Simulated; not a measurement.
**Se: stress in a strained cell**

Aim: deform Se (zz strain of -1 %) and compute stress, forces and field gradients with LAPW, PAW and all-electron datasets made for the crystal.

Computed with an electronic-structure code (DFT PBE, scalar-relativistic, unless a step's input says otherwise).

## 1. The structure to begin with

It takes space group P3_121 (No. 152, trigonal). Conventional cell: a = 4.366 Å, b = 4.366 Å, c = 4.954 Å, α = 90.00°, β = 90.00°, γ = 120.00°. Se (site symmetry 2) is surrounded by 2 Se at 2.37 Å.

Structure file:

```cif
data_structure
_symmetry_space_group_name_H-M 'P 1'
_symmetry_Int_Tables_number 1
_cell_length_a 4.3662
_cell_length_b 4.3662
_cell_length_c 4.9536
_cell_angle_alpha 90.000
_cell_angle_beta 90.000
_cell_angle_gamma 120.000
_cell_volume 81.78
loop_
_atom_site_label
_atom_site_type_symbol
_atom_site_fract_x
_atom_site_fract_y
_atom_site_fract_z
_atom_site_occupancy
Se1 Se 0.22540 0.00000 0.33333 1
Se2 Se 0.00000 0.22540 0.66667 1
Se3 Se 0.77460 0.77460 0.00000 1
```

Atoms are numbered in the order of the input: Se1, Se2, Se3.

## 2. After the deformation

Space group P3_121 before, P3_121 after.

## 3. All-electron LAPW

input.yaml reads:

```yaml
crystal:
  lattice:
    - [4.3661999489, 0.0, 0.0]
    - [-2.1830999745, 3.7812400738, 0.0]
    - [0.0, 0.0, 4.904064]
  atoms:
    - { symbol: Se, position: [0.2254, 0.0, 0.3333333333] }
    - { symbol: Se, position: [0.0, 0.2254, 0.6666666667] }
    - { symbol: Se, position: [0.7746, 0.7746, 0.0] }
kpoints:
  mp_grid: { grid: [6, 6, 5] }
  band_path:
    path:
      - [0.0, 0.0, 0.0]
      - [0.5, 0.0, 0.0]
      - [0.3333333333, 0.3333333333, 0.0]
      - [0.0, 0.0, 0.0]
      - [0.0, 0.0, 0.5]
      - [0.5, 0.0, 0.5]
      - [0.3333333333, 0.3333333333, 0.5]
      - [0.0, 0.0, 0.5]
      - [0.5, 0.0, 0.5]
    npoints: 5
scf:
  occupations: { method: fermi_dirac, width: 0.03 }
hamiltonian:
  xc: pbe
  pseudopotentials: { kind: all_electron, lapw: { basis_error: 0.001 } }
output:
  forces: true
  stress: true
  eigenvalues: true
```

The run is started by

```bash
$ dft run input.yaml --threads 1 --pin off --max-ram 4096MiB --backend cpu --events-out ev --progress --plain --runs-dir out
```

The program printed (excerpt; [...] marks lines left out):

```text
LAPW: plane waves up to 9.306 Å⁻¹, error target 1.0e-3 eV per atom; small_component_spin mean_spin; Se in spheres of 1.181 Å, 24 of its electrons in bands, Dirac shells []
[...]
Pseudopotentials: kind: all_electron
Pseudopotential: Se, LAPW, valence charge 24, Koelling and Harmon's equation, gaussian nucleus
Functional definition: PBE
[...]
Crystal: 3 atoms, lattice volume = 80.964 Å³
Basis set: ecut = 329.9322208073822 eV, 1119 PW (Γ), exchange–correlation at level 2
Bands: 44, of which v1, the nominal top of the filled ones, is band 36 counted from 1 (35 counted from 0)
Symmetry: 6 space group operations
Space group: P3121 (ITA 152), of the structure as read, at distance tolerance 4.3e-5 Å
k-points: 27 of 180 (time reversal used)
[...]
SCF iter   1: F=—  HF=-198377.008913 eV  |F-HF|=—  |Δ(HF+E_count)|=         —  Δρ=2.12e-2  dr2=2.55e-1  ethr=3.55e-4  ⟨swp⟩=2.6  Hψ=7358  notcnv=0
[...]
the basis was enlarged: its passes take 432.8 KiB over the memory plan, 1 of 1 planned eigensolver slots
[...]
SCF iter   9: F=-198376.942912 eV  HF=-198376.942912 eV  |F-HF|=6.26e-9  |Δ(HF+E_count)|=   3.30e-7  Δρ=2.18e-6  dr2=4.36e-9  ethr=1.72e-10  ⟨swp⟩=3.0  Hψ=3507  notcnv=0
[...]
NSCF: frozen V_eff on 41 k-points
SCF converged after 9 iterations
Free energy (F): -198376.942912 eV
[...]
E sigma→0 (E₀):  -198376.942912 eV
Fermi energy:    8.141352 eV
[...]
--- Forces (eV/Å), atoms counted from 1 ---
  atom   1  Se     0.51801588     0.00000000     0.00000000
  atom   2  Se    -0.25900794     0.44861491     0.00000000
  atom   3  Se    -0.25900794    -0.44861491     0.00000000
[...]
--- Stress (GPa, compression-positive) ---
        2.804647      -0.000000      -0.000000
       -0.000000       2.804647       0.000000
       -0.000000       0.000000       5.275829
  P = ⅓ Tr σ = 3.6284 GPa (36.284 kbar)
--- Band table (eV; the first three rows and the last of 27) ---
[...]
```

Wall time 27 s (1 thread of Intel Xeon 6975P-C (Granite Rapids), shared host); peak memory 0.4 GiB.

Result: pressure 3.63 GPa; gap 1.11 eV, indirect from L to H; largest force 0.518 eV/Å.

## 4. PAW with frozen cores

input.yaml reads:

```yaml
crystal:
  lattice:
    - [4.3661999489, 0.0, 0.0]
    - [-2.1830999745, 3.7812400738, 0.0]
    - [0.0, 0.0, 4.904064]
  atoms:
    - { symbol: Se, position: [0.2254, 0.0, 0.3333333333] }
    - { symbol: Se, position: [0.0, 0.2254, 0.6666666667] }
    - { symbol: Se, position: [0.7746, 0.7746, 0.0] }
kpoints:
  mp_grid: { grid: [6, 6, 5] }
scf:
  occupations: { method: fermi_dirac, width: 0.03 }
hamiltonian:
  xc: pbe
  pseudopotentials: { kind: paw }
output:
  forces: true
  stress: true
  eigenvalues: true
  efg: { contact_densities: true }
```

The run is started by

```bash
$ dft run input.yaml --threads 1 --pin off --max-ram 4096MiB --backend cpu --events-out ev --progress --plain --runs-dir out
```

The program printed (excerpt; [...] marks lines left out):

```text
[...]
Pseudopotentials: kind: paw
Pseudopotential: Se, paw, valence charge 16, recommended cutoff 420 eV (normal)
Functional definition: PBE
[...]
Crystal: 3 atoms, lattice volume = 80.964 Å³
Basis set: ecut = 420 eV, 1583 PW (Γ), exchange–correlation on 60×60×72 points (8 copies of the dense FFT grid, shifted against one another)
Bands: 29, of which v1, the nominal top of the filled ones, is band 24 counted from 1 (23 counted from 0)
Symmetry: 6 space group operations
Space group: P3121 (ITA 152), of the structure as read, at distance tolerance 4.3e-5 Å
k-points: 27 of 180 (time reversal used)
[...]
SCF iter   1: F=—  HF=-16407.175021 eV  |F-HF|=—  |Δ(HF+E_count)|=         —  Δρ=1.38e-3  dr2=1.05e-3  ethr=1.77e-3  ⟨swp⟩=6.1  Hψ=3388  notcnv=0
[...]
  atom   1  Se     0.52421909     0.00000000     0.00000000
  atom   2  Se    -0.26210954     0.45398705    -0.00000000
  atom   3  Se    -0.26210954    -0.45398705    -0.00000000
[...]
--- Stress (GPa, compression-positive) ---
        2.811171       0.000000      -0.000000
        0.000000       2.811171       0.000000
       -0.000000      -0.000000       5.292951
  P = ⅓ Tr σ = 3.6384 GPa (36.384 kbar)
--- PAW observables at the nuclei: V_zz in 10²¹ V/m², potentials from the cell's mean, atoms counted from 1 ---
  atom   1  Se V_zz =   -51.934204   η = 0.3373   by run symmetry: allowed
            electrostatic potential = -4707.818258 V   contact ρ = 262903.931175 e/Å³
  atom   2  Se V_zz =   -51.934204   η = 0.3373   by run symmetry: allowed
            electrostatic potential = -4707.818258 V   contact ρ = 262903.931178 e/Å³
  atom   3  Se V_zz =   -51.934204   η = 0.3373   by run symmetry: allowed
            electrostatic potential = -4707.818258 V   contact ρ = 262903.931178 e/Å³
--- Band table (eV; the first three rows and the last of 27) ---
[...]
```

Run time: 3.3 s. Hardware: 1 thread of Intel Xeon 6975P-C (Granite Rapids), shared host; peak memory 0.39 GiB.

This run gives: pressure 3.64 GPa; gap on the k mesh 1.29 eV; largest force 0.524 eV/Å; Vzz Se1 -51.9 (η = 0.34) (10²¹ V/m²).

## 5. Datasets made for this crystal

Edit input.yaml of step 4 so:

```diff
@@ -15,3 +15,3 @@
   xc: pbe
-  pseudopotentials: { kind: paw }
+  pseudopotentials: { kind: all_electron, datasets: crystal }
 output:
```

The run is started by

```bash
$ dft run input.yaml --threads 1 --pin off --max-ram 4096MiB --backend cpu --events-out ev --progress --plain --runs-dir out
```

The program printed:

```text
hamiltonian.pseudopotentials.datasets: crystal makes datasets for this crystal and solves the spheres of its atoms anew in each pass: cutoff 200.0 eV, the density's 1000.0 eV; for an error of 0.50 meV an atom under PBE, 1.5 meV for the cell; an energy difference from a run of another recipe may be off by several times the error for the cell, under r2SCAN by more, where some 0.1 meV an atom stays at smaller errors; Se in spheres of 1.180 Å, 6 of its electrons in bands, 10 on its site; only band paths and densities of states list, in semicore columns, the levels of the semicore shells that are solved separately: 3d of Se
Engine: dft
Pseudopotentials: kind: all_electron
Pseudopotential: Se, paw, valence charge 16, recommended cutoff 200 eV (normal), Koelling and Harmon's equation, gaussian nucleus
Functional definition: PBE
  parameter kappa = 0.804
  parameter beta = 0.06672455060314922
  exchange = pbe_x(kappa = kappa, mu = beta*pi^2/3)
  correlation = pbe_c(beta = beta)
Crystal: 3 atoms, lattice volume = 80.964 Å³
Basis set: ecut = 200 eV, 539 PW (Γ), exchange–correlation on 48×48×54 points (8 copies of the dense FFT grid, shifted against one another)
Bands: 13, of which v1, the nominal top of the filled ones, is band 9 counted from 1 (8 counted from 0)
Symmetry: 6 space group operations
Space group: P3121 (ITA 152), of the structure as read, at distance tolerance 4.3e-5 Å
k-points: 27 of 180 (time reversal used)
Non-local potential: Se, projectors of the file, l = 0: 1, l = 1: 2
PAW form: soft (Blöchl's): semilocal exchange-correlation on the pseudo side does not see the compensation charge
PAW one-centre angular grid: Se, 110 points (default); XC on its mesh's 1853 points in the sphere
Initial density: superposition of atomic densities (neutral atoms: chi_scale 0, normalization atom)
Initial wavefunctions: pseudopotential atomic-orbital guess
Functional: x = pbe(κ = 0.804, μ = 0.2195149727645171), c = pbe(β = 0.06672455060314922)
iter 1 solved again at ethr=2.07e-3 eV; its pass at ethr=1.00e-1 eV (dr2=3.72e-1 eV) is discarded
SCF iter   1: F=—  HF=-198377.000396 eV  |F-HF|=—  |Δ(HF+E_count)|=         —  Δρ=2.78e-2  dr2=3.87e-1  ethr=2.07e-3  ⟨swp⟩=4.9  Hψ=2147  notcnv=0
preconditioner: auto → Resta (q_TF=auto, 2.124 Å⁻¹)  ε∞=4.2  [insulator: Δε(μ)=1.387 eV  Ē_g=9.750 eV  σ=0.030 eV  W_gap=1.00  n_scr=20 (ndim 8)  ℏωp=17.5 eV  f_vac=0.000  D(μ)=0.00/eV (n_scr^D=0)  ε∞_Penn≈4.2]
SCF iter   2: F=—  HF=-198376.952104 eV  |F-HF|=—  |Δ(HF+E_count)|=   4.83e-2  Δρ=1.47e-2  dr2=1.14e-1  ethr=2.07e-3  ⟨swp⟩=2.1  Hψ=705  notcnv=0  defer=1
iter 3 solved again at ethr=9.23e-6 eV; its pass at ethr=6.32e-4 eV (dr2=1.66e-3 eV) is discarded
SCF iter   3: F=—  HF=-198376.942786 eV  |F-HF|=—  |Δ(HF+E_count)|=   9.32e-3  Δρ=1.54e-3  dr2=1.66e-3  ethr=9.23e-6  ⟨swp⟩=3.7  Hψ=1877  notcnv=0  defer=9
SCF iter   4: F=—  HF=-198376.943575 eV  |F-HF|=—  |Δ(HF+E_count)|=   7.89e-4  Δρ=6.59e-4  dr2=3.42e-4  ethr=9.23e-6  ⟨swp⟩=2.1  Hψ=612  notcnv=0  defer=2
SCF iter   5: F=—  HF=-198376.943927 eV  |F-HF|=—  |Δ(HF+E_count)|=   3.52e-4  Δρ=9.43e-5  dr2=9.62e-6  ethr=1.90e-6  ⟨swp⟩=3.0  Hψ=749  notcnv=0  defer=1
SCF iter   6: F=—  HF=-198376.943948 eV  |F-HF|=—  |Δ(HF+E_count)|=   2.13e-5  Δρ=3.09e-5  dr2=8.82e-7  ethr=5.34e-8  ⟨swp⟩=3.1  Hψ=765  notcnv=0  defer=2
SCF iter   7: F=-198376.943950 eV  HF=-198376.943949 eV  |F-HF|=9.73e-8  |Δ(HF+E_count)|=   9.57e-7  Δρ=7.63e-6  dr2=6.31e-8  ethr=4.90e-9  ⟨swp⟩=3.0  Hψ=763  notcnv=0  defer=1
SCF 1 converged in 7 iterations: F = -198376.943938 eV  dr2 = 6.31e-8
  Residual-converged pass: ⟨swp⟩=3.7  Hψ=869  notcnv=0  max |occ|·‖R‖ = 6.4e-6 eV (tolerance 6.5e-6 eV)  dr2=6.43e-8  dr2_onsite=3.66e-8  max |Δocc| = 1.7e-14
SCF converged after 7 iterations
Free energy (F): -198376.943938 eV
Harris-Foulkes:  -198376.943938 eV  (|F-HF|=9.73e-8)
Internal energy: -198376.943938 eV  (E = F + TS)
E sigma→0 (E₀):  -198376.943938 eV
Past the cutoff: the bands carry plane waves up to 1.75 times it, of which those up to 1.5 times it add -0.000253 eV an atom, each by itself; the spheres take 0.000104 eV an atom off the energy for waves past 1.75 times it
By the cutoff:   a pressure is off by up to 0.005 GPa (1.2 times the spheres' own share and the shells' term, over an atom's volume, and 0.004 GPa: a bound that held against runs at twice the plane waves)
Past the cutoffs: a stress includes 0.0008 GPa for waves and charges beyond them, in addition to the slope of what the spheres take
In the spheres:  the bands' charges fall short by 9.8e-8 e at most (sound up to 1e-3), those of shells solved beside the bands by 3.6e-8 e (sound up to 5e-4)
Fermi energy:    8.141292 eV
--- Per-component energies (eV) ---
  The terms above E_closure are by the made datasets' own strengths, without shells solved beside the bands.
--- Forces (eV/Å), atoms counted from 1 ---
  atom   1  Se     0.51865065     0.00000000     0.00000000
  atom   2  Se    -0.25932532     0.44916463    -0.00000000
  atom   3  Se    -0.25932532    -0.44916463     0.00000000
  max |Σ_I F_I| component: 2.22e-16 eV/Å
--- Stress (GPa, compression-positive) ---
        2.801171      -0.000000      -0.000000
        0.000000       2.801171       0.000000
       -0.000000      -0.000000       5.273087
  P = ⅓ Tr σ = 3.6251 GPa (36.251 kbar)
  It holds what live shells' own plane waves past their cutoff add
--- PAW observables at the nuclei: V_zz in 10²¹ V/m², potentials from the cell's mean, atoms counted from 1 ---
  atom   1  Se V_zz =   -52.292969   η = 0.3386   by run symmetry: allowed
            electrostatic potential = -4707.785044 V   contact ρ = 262974.362303 e/Å³
  atom   2  Se V_zz =   -52.292969   η = 0.3386   by run symmetry: allowed
            electrostatic potential = -4707.785044 V   contact ρ = 262974.362300 e/Å³
  atom   3  Se V_zz =   -52.292969   η = 0.3386   by run symmetry: allowed
            electrostatic potential = -4707.785044 V   contact ρ = 262974.362300 e/Å³
--- Band table (eV; the first three rows and the last of 27) ---
  k-point 0: bands = ["-8.3794", "-4.1730", "-4.1730", "3.6801", "3.6801", "3.7221", "5.4567", "5.4567", "7.1353", "9.5101", "9.5101"]
  k-point 1: bands = ["-8.1853", "-5.5107", "-2.8933", "3.2117", "3.8266", "3.9524", "5.4983", "5.8288", "6.8376", "9.1737", "9.2291"]
  k-point 2: bands = ["-7.6135", "-6.6987", "-2.0209", "2.7379", "4.0428", "4.1084", "5.7595", "6.2240", "6.3508", "8.7629", "8.8920"]
  k-point 26: bands = ["-7.1429", "-6.3596", "-3.1457", "1.8538", "2.2756", "2.9252", "6.2236", "6.9746", "7.4085", "9.0327", "10.3310"]
```

Wall time 3.8 s (1 thread of Intel Xeon 6975P-C (Granite Rapids), shared host); peak memory 0.44 GiB.

This run gives: pressure 3.63 GPa; gap on the k mesh 1.30 eV; largest force 0.519 eV/Å; Vzz Se1 -52.3 (η = 0.34) (10²¹ V/m²).

## 6. Stress and forces compared

Stress (GPa, compression positive):

```csv
method,xx,yy,zz,yz,xz,xy
LAPW,2.80,2.80,5.28,0.00,0.00,0.00
PAW,2.81,2.81,5.29,0.00,0.00,0.00
crystal datasets,2.80,2.80,5.27,0.00,0.00,0.00
```

Forces (eV/Å):

| atom | LAPW x | LAPW y | LAPW z | PAW x | PAW y | PAW z | crystal datasets x | crystal datasets y | crystal datasets z |
| --- | --- | --- | --- | --- | --- | --- | --- | --- | --- |
| Se1 | 0.518 | 0.000 | 0.000 | 0.524 | 0.000 | 0.000 | 0.519 | 0.000 | 0.000 |
| Se2 | -0.259 | 0.449 | 0.000 | -0.262 | 0.454 | 0.000 | -0.259 | 0.449 | 0.000 |
| Se3 | -0.259 | -0.449 | 0.000 | -0.262 | -0.454 | 0.000 | -0.259 | -0.449 | 0.000 |

```
          method  pressure (GPa)  gap on the k mesh (eV)  largest force (eV/Å)  Vzz Se1 (10²¹ V/m²)  SCF cycles, all passes
            LAPW            3.63                    1.30                 0.518                    –                       9
             PAW            3.64                    1.29                 0.524               -51.93                       6
crystal datasets            3.63                    1.30                 0.519               -52.29                       7
```

## 7. Summary of results

```
                                 quantity                                           value
                                 pressure  LAPW 3.63, PAW 3.64, crystal datasets 3.63 GPa
largest shear or deviatoric stress (LAPW)                                        1.65 GPa
```

In words: The largest part of the stress beyond the pressure is 1.65 GPa in size, in the zz component; the atoms are carried along and not relaxed. No run of the undeformed cell stands beside it, so the pressure holds what the given cell had before the change. PAW: stress within 0.02 GPa of LAPW, forces within 6 meV/Å. Crystal datasets: stress within 0.01 GPa of LAPW, forces within 1 meV/Å.
